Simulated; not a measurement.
## Molecular dynamics of Cs$_{11}$Br$_{8}$O$_{2}$, charge -1

Input file:

```yaml
crystal:
  lattice:
    - [6.883498, 3.974189, 5.831196]
    - [-6.883498, 3.974189, 5.831196]
    - [0.0, -7.948379, 5.831196]
  atoms:
    - { symbol: Cs, position: [0.09031993, 0.68902187, 0.91384738] }
    - { symbol: Cs, position: [0.44253029, 0.54799228, 0.78380976] }
    - { symbol: Cs, position: [0.21775809, 0.54692634, 0.43290182] }
    - { symbol: Cs, position: [0.07847314, 0.95340496, 0.25758872] }
    - { symbol: Cs, position: [0.43438371, 0.19281339, 0.5593958] }
    - { symbol: Cs, position: [0.57020015, 0.79095093, 0.45438697] }
    - { symbol: Cs, position: [0.78095507, 0.42153704, 0.57385896] }
    - { symbol: Cs, position: [0.93665762, 0.05106866, 0.72030462] }
    - { symbol: Cs, position: [0.56589981, 0.43482974, 0.24025661] }
    - { symbol: Cs, position: [0.71275303, 0.91578083, 0.08043485] }
    - { symbol: Cs, position: [0.9643272, 0.27296691, 0.07685162] }
    - { symbol: Br, position: [0.14705692, 0.36586096, 0.75543917] }
    - { symbol: Br, position: [0.27449175, 0.86700158, 0.63250926] }
    - { symbol: Br, position: [0.6492881, 0.26520622, 0.85657298] }
    - { symbol: Br, position: [0.76263225, 0.76325388, 0.7773377] }
    - { symbol: Br, position: [0.25034152, 0.24417719, 0.24721703] }
    - { symbol: Br, position: [0.37413773, 0.70151364, 0.12391324] }
    - { symbol: Br, position: [0.73552111, 0.13945673, 0.33838692] }
    - { symbol: Br, position: [0.91189096, 0.63074139, 0.22826155] }
    - { symbol: O, position: [-0.03503236, 0.01463061, -0.01614729] }
    - { symbol: O, position: [0.49573426, 0.50332151, 0.47585054] }
total_charge: -1
basis:
  ecutwfc: 420.0
kpoints:
  mp_grid: { grid: [1, 1, 1] }
hamiltonian:
  xc: pbe
scf:
  occupations: { method: fermi_dirac, width: 0.05 }
  lower_state_search: "off"
md:
  timestep: 4
  n_steps: 200
  ensemble: nvt_nose_hoover
  temperature: 1560.0
  initial_velocities: maxwell_boltzmann
  seed: 11055
  nose_hoover: { tau: 50.0, chain_length: 3 }
```

Command:

```bash
$ dft run input.yaml --threads 2 --pin off --max-ram 5120MiB --backend cpu --events-out ev --progress --plain --runs-dir out
```

It goes on from the last frame of an earlier run, with new velocities.

Output, in part (step lines):

```
md step     0: t =     0.00 fs  T =  1560.0 K  F+E_penalty+E_count = -85801.59425873 eV  E_kin = 4.032912 eV  conserved = -85797.56134677 eV  (10 SCF iters)
md step     1: t =     4.00 fs  T =  1563.3 K  F+E_penalty+E_count = -85801.60306214 eV  E_kin = 4.041394 eV  conserved = -85797.56165469 eV  (9 SCF iters)
md step     2: t =     8.00 fs  T =  1560.3 K  F+E_penalty+E_count = -85801.59552612 eV  E_kin = 4.033587 eV  conserved = -85797.56182898 eV  (9 SCF iters)
md step     3: t =    12.00 fs  T =  1549.7 K  F+E_penalty+E_count = -85801.56834779 eV  E_kin = 4.006296 eV  conserved = -85797.56186645 eV  (9 SCF iters)
md step     4: t =    16.00 fs  T =  1531.3 K  F+E_penalty+E_count = -85801.52037291 eV  E_kin = 3.958673 eV  conserved = -85797.56180993 eV  (9 SCF iters)
md step     5: t =    20.00 fs  T =  1505.4 K  F+E_penalty+E_count = -85801.45206876 eV  E_kin = 3.891732 eV  conserved = -85797.56171132 eV  (5 SCF iters)
md step     6: t =    24.00 fs  T =  1472.9 K  F+E_penalty+E_count = -85801.36480975 eV  E_kin = 3.807642 eV  conserved = -85797.56160246 eV  (4 SCF iters)
md step     7: t =    28.00 fs  T =  1434.8 K  F+E_penalty+E_count = -85801.26037497 eV  E_kin = 3.709198 eV  conserved = -85797.56148783 eV  (4 SCF iters)
[... lines left out ...]
md step   200: t =   800.00 fs  T =  2062.9 K  F+E_penalty+E_count = -85797.93473073 eV  E_kin = 5.333137 eV  conserved = -85797.55690770 eV  (9 SCF iters)
```

The steps, from the saved trajectory:

```tsv
time (fs)	T (K)	potential energy less start (eV)	conserved less start (meV/atom)
0.0	1560	0.000	0.00
24.0	1473	0.229	-0.01
48.0	1218	1.013	0.06
72.0	1234	1.542	0.06
96.0	1535	1.880	0.03
120.0	1438	2.736	0.16
144.0	1504	2.897	0.10
168.0	1683	2.749	0.02
192.0	1486	3.463	0.28
216.0	1611	3.383	-0.01
240.0	1537	3.893	0.31
264.0	1761	3.753	0.10
288.0	1891	3.858	0.20
312.0	1899	4.017	0.12
336.0	1512	4.757	0.31
360.0	1410	4.575	0.11
384.0	1292	4.460	0.24
408.0	1353	4.025	0.10
432.0	1271	4.132	0.14
456.0	1269	4.327	0.23
480.0	1723	3.878	0.17
504.0	2265	3.353	0.10
528.0	2008	3.902	0.20
552.0	1698	3.970	0.19
576.0	1517	3.644	-0.14
600.0	1297	3.900	0.11
624.0	1528	3.308	0.04
648.0	1501	3.428	0.12
672.0	1609	3.229	0.13
696.0	1690	3.029	0.01
720.0	1433	3.588	0.16
744.0	1340	3.814	0.10
768.0	1391	4.002	0.16
792.0	1844	3.831	0.20
```

All steps were run. The conserved energy stayed within 0.38 meV per atom of its start (net change 0.21 meV per atom), so the integration is sound. A run of 0.8 ps of so small a system gives no equilibrium averages. Limits of this set-up: coarse k mesh, charged cell in a uniform background, uncorrected.

Mean squared displacements from the first frame to the last, about the centre of mass: Cs 1.38 Å², Br 2.37 Å², O 0.44 Å².

Last frame:

```xyz
21
Lattice="6.8835 3.9742 5.8312 -6.8835 3.9742 5.8312 0.0000 -7.9484 5.8312" Properties=species:S:1:pos:R:3
Cs -4.549 -5.218 11.589
Cs -0.251 -2.596 9.151
Cs -2.037 0.050 6.971
Cs -7.160 2.669 8.220
Cs 1.848 -1.265 5.958
Cs -0.955 0.854 11.063
Cs 2.785 -0.141 10.546
Cs 5.959 -1.939 9.508
Cs 0.373 3.159 7.421
Cs -0.991 6.085 10.229
Cs 3.609 4.814 7.441
Br -0.926 -3.247 5.409
Br -3.804 -0.243 9.915
Br 2.692 -4.047 10.348
Br 0.499 -1.222 13.184
Br -0.139 1.814 3.321
Br -2.816 2.955 8.932
Br 4.764 0.296 6.872
Br 2.428 3.095 11.090
O -0.069 -0.401 0.004
O 0.674 0.131 8.428
```

The run took 15 min on 2 threads of Intel(R) Xeon(R) Platinum 8259CL CPU @ 2.50GHz (Skylake/Cascade Lake), with other jobs on the host, peak memory 0.94 GiB.
